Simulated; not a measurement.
# LaRh3B2 (LaB2Rh3-type): from the first guess to the electronic structure, part 2 of 3

Task: find the zero-pressure cell of LaRh3B2 (LaB2Rh3-type) and describe its electrons.

DFT r²SCAN, scalar-relativistic, plane waves, PAW (the target; the first runs use scalar-relativistic PBE). Earlier steps stand in the parts before.

## (4) Stepping to 13.577 Å³/atom, shape and atoms relaxed

Contents of input.yaml:

```yaml
crystal:
  lattice:
    - [5.4645905635, 0.0, 0.0]
    - [-2.7322952818, 4.7324742493, 0.0]
    - [0.0, 0.0, 3.1499484383]
  atoms:
    - { symbol: La, position: [0.0, 0.0, 0.0] }
    - { symbol: B, position: [0.3333333333, 0.6666666667, 0.0] }
    - { symbol: B, position: [0.6666666667, 0.3333333333, 0.0] }
    - { symbol: Rh, position: [0.5, 0.0, 0.5] }
    - { symbol: Rh, position: [0.5, 0.5, 0.5] }
    - { symbol: Rh, position: [0.0, 0.5, 0.5] }
basis:
  ecutwfc: 500
  ecutrho_ratio: 4
kpoints:
  mp_grid: { grid: [6, 6, 10] }
hamiltonian:
  xc: r2scan
scf:
  occupations: { method: gaussian, width: 0.05 }
output:
  forces: true
  stress: true
  eigenvalues: true
relax:
  f_tol: 0.01
  max_steps: 40
  cell: { stress_tol: 0.1, fix: [volume] }
```

On the command line:

```sh
dft run input.yaml --threads 4 --pin off --max-ram 7168MiB --backend cpu --events-out ev --progress --plain --runs-dir out
```

The log of the run:

```text
Warning: RAYON_NUM_THREADS=4 ignored (pool sized by the plan → 4); use --threads N
Engine: dft, aarch64-unknown-linux-gnu
Pseudopotentials: kind: paw
Pseudopotential: La, paw, valence charge 11, recommended cutoff 500 eV (meta_gga), La.paw
Pseudopotential: B, paw, valence charge 3, recommended cutoff 500 eV (meta_gga), B.paw
Pseudopotential: Rh, paw, valence charge 17, recommended cutoff 500 eV (meta_gga), Rh.paw
Functional definition: r2SCAN
  parameter k0 = 0.174
  parameter k1 = 0.065
  parameter a1 = 4.9479
  exchange = r2scan_x(k0 = k0, k1 = k1, a1 = a1)
  correlation = r2scan_c
Crystal: 6 atoms, lattice volume = 81.461 Å³
Basis set: ecut = 500 eV, 2051 PW (Γ), exchange–correlation on 160×160×96 points (64 copies of the dense FFT grid, shifted against one another)
Bands: 41, of which v1, the nominal top of the filled ones, is band 34 counted from 1 (33 counted from 0)
Symmetry: 24 space group operations
Space group: P6/mmm (ITA 191), of the structure as read, at distance tolerance 4.3e-5 Å
k-points: 42 of 360
Non-local potential: La, projectors of the file, l = 0: 3, l = 1: 2, l = 2: 2, l = 3: 3
Non-local potential: B, projectors of the file, l = 0: 2, l = 1: 2, l = 2: 1
Non-local potential: Rh, projectors of the file, l = 0: 3, l = 1: 2, l = 2: 2, l = 3: 1
PAW form: soft (Blöchl's): semilocal exchange-correlation on the pseudo side does not see the compensation charge
PAW frozen core: La, regenerated for the run's functional (the file was generated under x = pbe(κ = 0.804, μ = 0.2195149727645171), c = pbe(β = 0.06672455060314922))
PAW frozen core: B, regenerated for the run's functional (the file was generated under x = pbe(κ = 0.804, μ = 0.2195149727645171), c = pbe(β = 0.06672455060314922))
PAW frozen core: Rh, regenerated for the run's functional (the file was generated under x = pbe(κ = 0.804, μ = 0.2195149727645171), c = pbe(β = 0.06672455060314922))
PAW one-centre angular grid: La, 974 points (default); XC on 160 Gauss nodes
PAW one-centre angular grid: B, 302 points (default); XC on 160 Gauss nodes
PAW one-centre angular grid: Rh, 590 points (default); XC on 160 Gauss nodes
Initial density: superposition of atomic densities (neutral atoms: chi_scale 0, normalization atom), corrected by the library's trained network
Initial wavefunctions: pseudopotential atomic-orbital guess
Functional: x = r2scan, c = r2scan; τ floored in thin density (d = 2e-4 eV/Å³)
SCF iter   1: F=—  HF=-25827.876252 eV  |F-HF|=—  |Δ(HF+E_count)|=         —  Δρ=1.50e-2  dr2=3.68e-1  dr2_τ=1.74e-1  ethr=1.77e-3  ⟨swp⟩=5.5  Hψ=6259  notcnv=0  defer=3
preconditioner: auto → Resta (q_TF=auto, 2.647 Å⁻¹)  ε∞=12.2  [insulator: Δε(μ)=0.082 eV  Ē_g=7.983 eV  σ=0.050 eV  W_gap=0.71  n_scr=26 (ndim 8)  ℏωp=26.7 eV  f_vac=0.000  D(μ)=0.94/eV (n_scr^D=6)  ε∞_Penn≈12.2]
SCF iter   2: F=—  HF=-25827.962803 eV  |F-HF|=—  |Δ(HF+E_count)|=   8.66e-2  Δρ=7.04e-3  dr2=4.42e-2  dr2_τ=9.69e-3  ethr=5.41e-4  ⟨swp⟩=3.0  Hψ=3182  notcnv=0  defer=88
preconditioner: auto → Kerker (q_TF=auto, 2.647 Å⁻¹)  [metal: Δε(μ)=0.039 eV  Ē_g=7.830 eV  σ=0.050 eV  W_gap=0.41  n_scr=26 (ndim 8)  ℏωp=26.7 eV  f_vac=0.000  D(μ)=1.52/eV (n_scr^D=6)]
SCF iter   3: F=—  HF=-25827.961411 eV  |F-HF|=—  |Δ(HF+E_count)|=   1.39e-3  Δρ=3.29e-3  dr2=1.61e-2  dr2_τ=2.36e-4  ethr=6.50e-5  ⟨swp⟩=3.0  Hψ=2529  notcnv=0  defer=88
SCF iter   4: F=—  HF=-25827.959474 eV  |F-HF|=—  |Δ(HF+E_count)|=   1.94e-3  Δρ=8.79e-4  dr2=4.27e-4  dr2_τ=3.58e-5  ethr=2.37e-5  ⟨swp⟩=2.7  Hψ=2736  notcnv=0  defer=88
SCF iter   5: F=—  HF=-25827.959616 eV  |F-HF|=—  |Δ(HF+E_count)|=   1.42e-4  Δρ=3.68e-4  dr2=3.13e-4  dr2_τ=6.99e-6  ethr=6.28e-7  ⟨swp⟩=2.0  Hψ=2790  notcnv=0  defer=88
SCF iter   6: F=—  HF=-25827.959585 eV  |F-HF|=—  |Δ(HF+E_count)|=   3.15e-5  Δρ=6.96e-5  dr2=3.29e-6  dr2_τ=2.85e-7  ethr=4.60e-7  ⟨swp⟩=2.0  Hψ=2461  notcnv=0  defer=88
SCF iter   7: F=—  HF=-25827.959588 eV  |F-HF|=—  |Δ(HF+E_count)|=   3.19e-6  Δρ=3.02e-5  dr2=1.41e-6  dr2_τ=4.09e-8  ethr=4.84e-9  ⟨swp⟩=2.0  Hψ=2583  notcnv=0  defer=88
SCF iter   8: F=-25827.959588 eV  HF=-25827.959588 eV  |F-HF|=3.38e-8  |Δ(HF+E_count)|=   1.06e-7  Δρ=4.94e-6  dr2=5.33e-8  dr2_τ=7.50e-10  ethr=1.47e-10  ⟨swp⟩=8.6  Hψ=7846  notcnv=0
SCF 1 converged in 8 iterations: F = -25827.959588 eV  dr2 = 5.33e-8
relax step   1: F+E_penalty+E_count = -25827.95958761 eV  Δ(F+E_penalty+E_count) = +0.000e0 eV  max|allowed force component| = 1.249e-16 eV/Å  Δτ_max = 0.0000 Å  P = +1.036 GPa  Ω = 81.461 Å³  fix = [volume]  reactions: volume +1.036 GPa  (8 SCF iters, dr2 threshold 1.00e-7 eV, accepted)
Initial density: handed on by an earlier stage of this run
Initial wavefunctions: those handed on with the density
iter 1 solved again at ethr=1.11e-7 eV; its pass at ethr=3.10e-3 eV (dr2=7.57e-5 eV) is discarded
SCF iter   1: F=—  HF=-25827.959499 eV  |F-HF|=—  |Δ(HF+E_count)|=         —  Δρ=2.28e-4  dr2=6.74e-5  dr2_τ=2.07e-4  ethr=1.11e-7  ⟨swp⟩=3.0  Hψ=8713  notcnv=0
preconditioner: auto → Resta (q_TF=auto, 2.647 Å⁻¹)  ε∞=12.9  [insulator: Δε(μ)=0.107 eV  Ē_g=7.739 eV  σ=0.050 eV  W_gap=0.76  n_scr=26 (ndim 8)  ℏωp=26.7 eV  f_vac=0.000  D(μ)=1.84/eV (n_scr^D=8)  ε∞_Penn≈12.9]
SCF iter   2: F=—  HF=-25827.959675 eV  |F-HF|=—  |Δ(HF+E_count)|=   1.77e-4  Δρ=1.22e-4  dr2=7.66e-6  dr2_τ=1.40e-6  ethr=9.91e-8  ⟨swp⟩=2.0  Hψ=2917  notcnv=0
SCF iter   3: F=—  HF=-25827.959676 eV  |F-HF|=—  |Δ(HF+E_count)|=   7.60e-7  Δρ=6.56e-5  dr2=2.91e-6  dr2_τ=1.32e-7  ethr=1.13e-8  ⟨swp⟩=1.0  Hψ=1722  notcnv=0
SCF iter   4: F=-25827.959676 eV  HF=-25827.959676 eV  |F-HF|=8.75e-9  |Δ(HF+E_count)|=   1.45e-7  Δρ=1.18e-5  dr2=6.45e-8  dr2_τ=6.65e-9  ethr=1.14e-10  ⟨swp⟩=4.0  Hψ=7781  notcnv=0
SCF 2 converged in 4 iterations: F = -25827.959676 eV  dr2 = 6.45e-8
relax step   2: F+E_penalty+E_count = -25827.95967637 eV  Δ(F+E_penalty+E_count) = -8.876e-5 eV  max|allowed force component| = 6.476e-17 eV/Å  Δτ_max = 0.0000 Å  P = +1.013 GPa  Ω = 81.461 Å³  energy of the carried Pulay correction = -1.438e-6 eV  fix = [volume]  reactions: volume +1.013 GPa  (4 SCF iters, dr2 threshold 7.75e-8 eV, accepted)
Initial wavefunctions: pseudopotential atomic-orbital guess (no wavefunctions were taken with the density)
iter 1 solved again at ethr=3.92e-7 eV; its pass at ethr=3.10e-3 eV (dr2=2.67e-4 eV) is discarded
SCF iter   1: F=—  HF=-25827.959645 eV  |F-HF|=—  |Δ(HF+E_count)|=         —  Δρ=7.75e-5  dr2=1.68e-7  dr2_τ=5.17e-9  ethr=3.92e-7  ⟨swp⟩=3.0  Hψ=10095  notcnv=0
eigensolver tolerance schedule: the retry pair's looser diagonalisation over-reported the residual by 1587.67 of it (diagonalisation noise at 0.25 of the residual, at the tolerance the schedule requests for it); recorded, not acted on — ethr = c·dr2/N_el stays at c = 1.0e-1
preconditioner: auto → Resta (q_TF=auto, 2.647 Å⁻¹)  ε∞=12.9  [insulator: Δε(μ)=0.106 eV  Ē_g=7.741 eV  σ=0.050 eV  W_gap=0.75  n_scr=26 (ndim 8)  ℏωp=26.7 eV  f_vac=0.000  D(μ)=1.84/eV (n_scr^D=8)  ε∞_Penn≈12.9]
SCF iter   2: F=—  HF=-25827.959669 eV  |F-HF|=—  |Δ(HF+E_count)|=   2.34e-5  Δρ=3.92e-5  dr2=4.26e-8  dr2_τ=3.37e-7  ethr=2.47e-10  ⟨swp⟩=2.9  Hψ=3479  notcnv=0
SCF iter   3: F=—  HF=-25827.959677 eV  |F-HF|=—  |Δ(HF+E_count)|=   8.08e-6  Δρ=1.14e-5  dr2=9.17e-9  dr2_τ=2.71e-8  ethr=6.27e-11  ⟨swp⟩=2.0  Hψ=2633  notcnv=0
SCF iter   4: F=—  HF=-25827.959678 eV  |F-HF|=—  |Δ(HF+E_count)|=   7.03e-7  Δρ=1.22e-6  dr2=1.69e-9  dr2_τ=1.22e-10  ethr=1.35e-11  ⟨swp⟩=2.0  Hψ=2644  notcnv=0
SCF iter   5: F=-25827.959678 eV  HF=-25827.959678 eV  |F-HF|=2.18e-11  |Δ(HF+E_count)|=   1.46e-9  Δρ=3.52e-7  dr2=1.41e-10  dr2_τ=1.78e-11  ethr=1.00e-12  ⟨swp⟩=3.7  Hψ=7402  notcnv=0
SCF 3 converged in 5 iterations: F = -25827.959678 eV  dr2 = 1.41e-10
relax step   3: F+E_penalty+E_count = -25827.95967755 eV  Δ(F+E_penalty+E_count) = -1.177e-6 eV  max|allowed force component| = 5.551e-17 eV/Å  Δτ_max = 0.0000 Å  P = +1.013 GPa  Ω = 81.461 Å³  fix = [volume]  reactions: volume +1.013 GPa  stress off target by 3.41e-2 GPa on what of the cell is left free  SCF on the basis re-selected at this cell (its energy is not comparable with the rows above)  (5 SCF iters)
basis re-selected at this cell: Δ(F+E_penalty+E_count) = -1.177e-6 eV, ΔP = -0.000 GPa vs the last step (what re-selecting the basis moved, of the pressure what is left beyond the Pulay correction that the steps carried, after the strain that the cell walked since its last selection, with what the two solves' SCF thresholds leave and, on support functions, any second-order correction that the steps lacked; it is no measure of the basis error at this ecutwfc). This SCF's stress stands 3.41e-2 GPa from its target on what of the cell is left free (relax.cell.stress_tol is 1.00e-1 GPa) and its largest allowed force component is 5.55e-17 eV/Å (relax.f_tol is 1.00e-2 eV/Å): within both
SCF converged after 5 iterations
Free energy (F): -25827.959678 eV
Harris-Foulkes:  -25827.959678 eV  (|F-HF|=2.18e-11)
Internal energy: -25827.957374 eV  (E = F + TS)
E sigma→0 (E₀):  -25827.958526 eV
Entropy (-TS):   -0.002304 eV (-0.384 meV/atom)
Fermi energy:    18.244097 eV
--- Per-component energies (eV) ---
  E_band       = -412.709822
  E_kinetic    = 2011.377999
  E_local      = -6440.520695  (includes V_loc(G=0)·N_el)
  E_nonlocal   = 1182.397520
  E_hartree    = 2421.109668
  E_xc         = -848.319873
  E_vxc        = -1190.768176  (∫ρ·V_xc dr)
  E_paw        = -16411.412179  (= ΣΔE_a)
  E_vpaw       = -894.202008  (= ΣTr[D̂ρ^β])
  E_aug_tail   = 0.001968  (compensation charges beyond the density's cutoff)
  E_vtau       = 76.784190  (kinetic-family band-sum trace: ∫τ·v_τ [+ j·A + Jᵃ·Aᵃ] dr)
  E_ewald      = -7741.513533
  E_core_change = -1.078250  (= ΣΔE_core)
  E_smearing   = -0.002304  (= −TS)
  E_closure    = 0.000000  (closes the sum)
  Σ components = -25827.959678   (vs F -25827.959678, Δ=0.00e0)
--- Forces (eV/Å), atoms counted from 1 ---
  atom   1  La     0.00000000     0.00000000     0.00000000
  atom   2  B      0.00000000     0.00000000    -0.00000000
  atom   3  B     -0.00000000    -0.00000000     0.00000000
  atom   4  Rh     0.00000000     0.00000000     0.00000000
  atom   5  Rh    -0.00000000     0.00000000     0.00000000
  atom   6  Rh     0.00000000     0.00000000     0.00000000
  max |Σ_I F_I| component: 1.85e-17 eV/Å
--- Stress (GPa, compression-positive) ---
        1.029732      -0.000000      -0.000000
       -0.000000       1.029732      -0.000000
       -0.000000      -0.000000       0.978636
  P = ⅓ Tr σ = 1.0127 GPa (10.127 kbar)
--- Band table (eV; the first three rows and the last of 42) ---
  k-point 0: bands = ["-62.6757", "-62.6233", "-62.6233", "-30.2256", "-29.8605", "-29.8605", "-29.7639", "-29.7033", "-29.7033", "-29.5691", "-29.5691", "-29.4577", "-15.2754", "1.3792", "1.3792", "2.6375", "7.3612", "11.7591", "11.7791", "11.7791", "12.3995", "12.8922", "13.7450", "14.0660", "14.0660", "15.3230", "15.3230", "16.3974", "16.3974", "17.0255", "17.0255", "17.1899", "18.3284", "18.3284", "18.8364", "19.1069", "19.5734", "20.5304", "20.5304", "20.6050", "20.6050"]
  k-point 1: bands = ["-62.6752", "-62.6228", "-62.6228", "-30.2245", "-29.8595", "-29.8595", "-29.7730", "-29.7116", "-29.7116", "-29.5684", "-29.5684", "-29.4571", "-15.2351", "1.4122", "1.4122", "2.2965", "7.5293", "11.0316", "11.9635", "11.9635", "12.8518", "13.2147", "13.9658", "14.1444", "14.1444", "15.0071", "15.0071", "16.4255", "16.4255", "16.8189", "16.8189", "17.0889", "18.7324", "18.7324", "18.8398", "19.2957", "19.5169", "20.4263", "20.4263", "20.5931", "20.5931"]
  k-point 2: bands = ["-62.6738", "-62.6214", "-62.6214", "-30.2216", "-29.8570", "-29.8570", "-29.7966", "-29.7333", "-29.7333", "-29.5665", "-29.5665", "-29.4556", "-15.1270", "1.4896", "1.5001", "1.5001", "8.0133", "10.2088", "12.4730", "12.4730", "12.6874", "14.2829", "14.3764", "14.3764", "14.3837", "14.3837", "14.4134", "16.5006", "16.5006", "16.5247", "16.5247", "16.8416", "18.7599", "18.8485", "18.8595", "18.8595", "20.0837", "20.0837", "20.3495", "20.8934", "20.8934"]
  k-point 41: bands = ["-62.6441", "-62.6441", "-62.6180", "-30.0098", "-30.0098", "-29.8237", "-29.8237", "-29.7898", "-29.7860", "-29.6282", "-29.5321", "-29.5321", "-14.8282", "-0.1934", "1.7673", "1.7673", "9.8989", "9.8989", "12.3935", "12.3935", "13.2106", "14.0047", "14.0047", "14.1868", "14.4103", "14.4103", "14.5601", "16.4422", "16.4422", "16.6846", "16.7466", "16.7466", "17.6379", "17.7770", "17.7770", "18.3249", "20.2944", "20.8633", "20.8633", "21.3782", "21.7467"]
--- Relaxed structure (2 steps of the walk, 2 accepted, 1 SCFs on fresh bases) ---
  F+E_penalty+E_count = -25827.95967755 eV   max|allowed force component| = 5.551e-17 eV/Å   (the final SCF, on the basis selected at the relaxed cell)
  cell:  # Å, volume = 81.4609 Å³
    - [5.467673726954066, 2.888369730485817e-11, 0.0]
    - [-2.7338368635020474, 4.73514434713252, 0.0]
    - [0.0, 0.0, 3.1463969946154506]
  atoms:
    - { symbol: La, position: [2.756298824031237e-36, 1.4130571872196694e-36, 0.0] }
    - { symbol: B, position: [0.33333333333333326, 0.6666666666666666, 0.0] }
    - { symbol: B, position: [0.6666666666666667, 0.33333333333333326, 0.0] }
    - { symbol: Rh, position: [0.5, -8.077935669463161e-28, 0.49999999999999994] }
    - { symbol: Rh, position: [0.5, 0.49999999999999994, 0.49999999999999994] }
    - { symbol: Rh, position: [-5.551115123125783e-17, 0.4999999999999999, 0.49999999999999994] }
```

It took 18 s on 4 threads of Arm Neoverse V1, shared host; peak memory 0.68 GiB.

The steps of the relaxation:

```csv
step,energy from step 1 (meV/atom),largest force component (eV/Å),pressure (GPa),volume (Å³/atom)
1,0.0,0.000,1.04,13.577
2,0.0,0.000,1.01,13.577
3,0.0,0.000,1.01,13.577
```

Step 1 is the start. Step 3 repeats the geometry before it on a plane-wave basis chosen anew for the final cell, which leaves the energy as it was. The run keeps the 24 symmetry operations that it found, so it can't reach a distortion that breaks them.

This gives: volume 13.577 Å³/atom, pressure 1.01 GPa, a metal on this mesh.

## (5) Stepping to 13.642 Å³/atom, shape and atoms relaxed

input.yaml: that of step 4 with these lines changed.

```diff
@@ -2,5 +2,5 @@
   lattice:
-    - [5.4645905635, 0.0, 0.0]
-    - [-2.7322952818, 4.7324742493, 0.0]
-    - [0.0, 0.0, 3.1499484383]
+    - [5.4764097424, 0.0, 0.0]
+    - [-2.7382048712, 4.7427099584, 0.0]
+    - [0.0, 0.0, 3.1514241733]
   atoms:
```

On the command line:

```sh
dft run input.yaml --threads 4 --pin off --max-ram 7168MiB --backend cpu --events-out ev --progress --plain --runs-dir out
```

The log of the run (excerpt; [...] marks lines left out):

```text
Warning: RAYON_NUM_THREADS=4 ignored (pool sized by the plan → 4); use --threads N
[...]
[... 5 set-up lines as earlier in the session ...]
[...]
Crystal: 6 atoms, lattice volume = 81.852 Å³
[...]
  cell:  # Å, volume = 81.8520 Å³
    - [5.476409742370558, 0.0, 0.0]
    - [-2.738204871185279, 4.742709958425497, 0.0]
    - [0.0, 0.0, 3.1514241733]
  atoms:
    - { symbol: La, position: [0.0, 0.0, 0.0] }
    - { symbol: B, position: [0.33333333333333337, 0.6666666666666669, 0.0] }
    - { symbol: B, position: [0.6666666666666667, 0.33333333333333337, 0.0] }
    - { symbol: Rh, position: [0.5, 0.0, 0.5] }
    - { symbol: Rh, position: [0.5, 0.5000000000000001, 0.5] }
    - { symbol: Rh, position: [5.551115123125783e-17, 0.5000000000000001, 0.5] }
```

Wall time 13 s (4 threads of Arm Neoverse V1, shared host); peak memory 0.68 GiB.

How the relaxation went:

```csv
step,energy from step 1 (meV/atom),largest force component (eV/Å),pressure (GPa),volume (Å³/atom)
1,0.0,0.000,-0.01,13.642
2,0.0,0.000,-0.01,13.642
```

Step 1 is the start. Step 2 repeats the geometry before it on a plane-wave basis chosen anew for the final cell, which leaves the energy as it was. The run keeps the 24 symmetry operations that it found, so it can't reach a distortion that breaks them.

In short: volume 13.642 Å³/atom, pressure -0.01 GPa, a metal on this mesh.

## (6) Pressure against volume so far

```csv
step,level,mesh,relaxed,volume (Å³/atom),pressure (GPa)
2,PBE,4×4×6,all,13.821,-0.01
3,r²SCAN,6×6×10,"shape, atoms",13.821,-2.66
4,r²SCAN,6×6×10,"shape, atoms",13.577,1.01
5,r²SCAN,6×6×10,"shape, atoms",13.642,-0.01
```

The cell before and after:

| cell as typed | before | after | change |
| --- | --- | --- | --- |
| a (Å) | 5.501 | 5.476 | -0.5 % |
| b (Å) | 5.501 | 5.476 | -0.5 % |
| c (Å) | 3.151 | 3.151 | 0 % |
| volume (Å³/atom) | 13.766 | 13.642 | -0.9 % |
| shortest distance (Å) | 2.237 | 2.232 | -0.2 % |
| space group | P6/mmm | P6/mmm | same |

(Part 2 of 3 ends here.)
